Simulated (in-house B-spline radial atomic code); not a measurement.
# Pu⁷⁵⁺: excited configurations

Wanted: excitation energies of Pu⁷⁵⁺ as differences of total energies (ΔSCF).

Program: in-house B-spline radial atomic code version 1. Level of theory: Dirac-Hartree-Fock, average of configuration, Fermi nucleus, basis-set limit. These are calculated values, not measurements, unless marked.

## (1) What is computed

- element: plutonium (Z = 94)
- charge: +75
- electrons: 19
- configuration: [Ar] 3d1
- Hamiltonian: Dirac-Coulomb
- nucleus: Fermi, rms radius 5.895 fm

Outer shells as boxes (Hund's rule):

[Ar] 3d1
```
[Ar] core
3d [↑ ][  ][  ][  ][  ]
```

The boxes draw the filling by Hund's rule, which heavy ions in jj coupling don't follow; these runs average over all states of the configuration.

The run's settings:

```ini
Z = 94
electrons = 19.0
configuration = [Ar] 3d1
hamiltonian = dirac
method = hf
spin_polarised = False
nucleus = fermi
rms_radius = 5.8948
mass_number = 244
atomic_mass = 244.064204401
speed_of_light = 137.035999084
```

From the earlier run of the reference: total energy -22839.272853 hartree. Levels, eight at most:

```
orbital  occupation  energy (eV)  <r> (bohr)
  2s1/2           2     -29580.0     0.05425
  2p1/2           2     -28793.5     0.04382
  2p3/2           4     -24463.0     0.05401
  3s1/2           2     -11537.4      0.1352
  3p1/2           2     -11214.3      0.1262
  3p3/2           4     -10072.2      0.1419
  3d3/2         0.4     -9716.16      0.1207
  3d5/2         0.6     -9476.79      0.1253
```

## (2) Run with [Ne] 3s2 3p5 3d1 4d1

The run's settings:

```ini
Z = 94
electrons = 19.0
configuration = [Ne] 3s2 3p5 3d1 4d1
hamiltonian = dirac
method = hf
spin_polarised = False
nucleus = fermi
rms_radius = 5.8948
mass_number = 244
atomic_mass = 244.064204401
speed_of_light = 137.035999084
```

## (3) Configuration [Ar] 6f1

Settings: those of step 2 with these lines changed.

```diff
@@ -2,3 +2,3 @@
 electrons = 19.0
-configuration = [Ne] 3s2 3p5 3d1 4d1
+configuration = [Ar] 6f1
 hamiltonian = dirac
```

## (4) [Ne] 3s2 3p5 3d2

Settings: those of step 3 with these lines changed.

```diff
@@ -2,3 +2,3 @@
 electrons = 19.0
-configuration = [Ar] 6f1
+configuration = [Ne] 3s2 3p5 3d2
 hamiltonian = dirac
```

## (5) Configuration [Ar] 6p1

Settings: those of step 4 with these lines changed.

```diff
@@ -2,3 +2,3 @@
 electrons = 19.0
-configuration = [Ne] 3s2 3p5 3d2
+configuration = [Ar] 6p1
 hamiltonian = dirac
```

## (6) [Ar] 6s1

Settings: those of step 5 with these lines changed.

```diff
@@ -2,3 +2,3 @@
 electrons = 19.0
-configuration = [Ar] 6p1
+configuration = [Ar] 6s1
 hamiltonian = dirac
```

How far above the reference does each configuration lie (order and size, in eV)?

As calculated:

| net move | configuration | energy above the reference (eV) | with Breit, QED, recoil (eV) | largest <r> (bohr) |
| --- | --- | --- | --- | --- |
| 3p → 3d | [Ne] 3s2 3p5 3d2 | 896.87 | 885.39 | 0.142 |
| 3p → 4d | [Ne] 3s2 3p5 3d1 4d1 | 5212.02 | 5195.81 | 0.268 |
| 3d → 6s | [Ar] 6s1 | 7072.48 | 7067.92 | 0.620 |
| 3d → 6p | [Ar] 6p1 | 7188.73 | 7183.32 | 0.649 |
| 3d → 6f | [Ar] 6f1 | 7342.97 | 7335.71 | 0.617 |

Quantum defects of the promoted electron, δ = n − ζ/√(−2ε) with ζ = 76 and ε its orbital energy in hartree:

| promotion | δ |
| --- | --- |
| 3p → 4d | 0.327 |
| 3d → 6s | 0.392 |
| 3d → 6p | 0.256 |
| 3d → 6f | 0.061 |

The energies run from 896.87 eV (3p → 3d) to 7342.97 eV (3d → 6f). Of those tabulated, the defect is largest for 6s (0.39) and least for 6f (0.06). Two partly filled shells share a symmetry and can mix in the average, which may lower the energy, for: 3p → 4d. These are averages over configurations, without correlation, not spectroscopic levels.

Timing: 6 timed runs behind this took 0.21 to 0.73 s of wall time each (median 0.36 s), on one thread (processor not recorded).
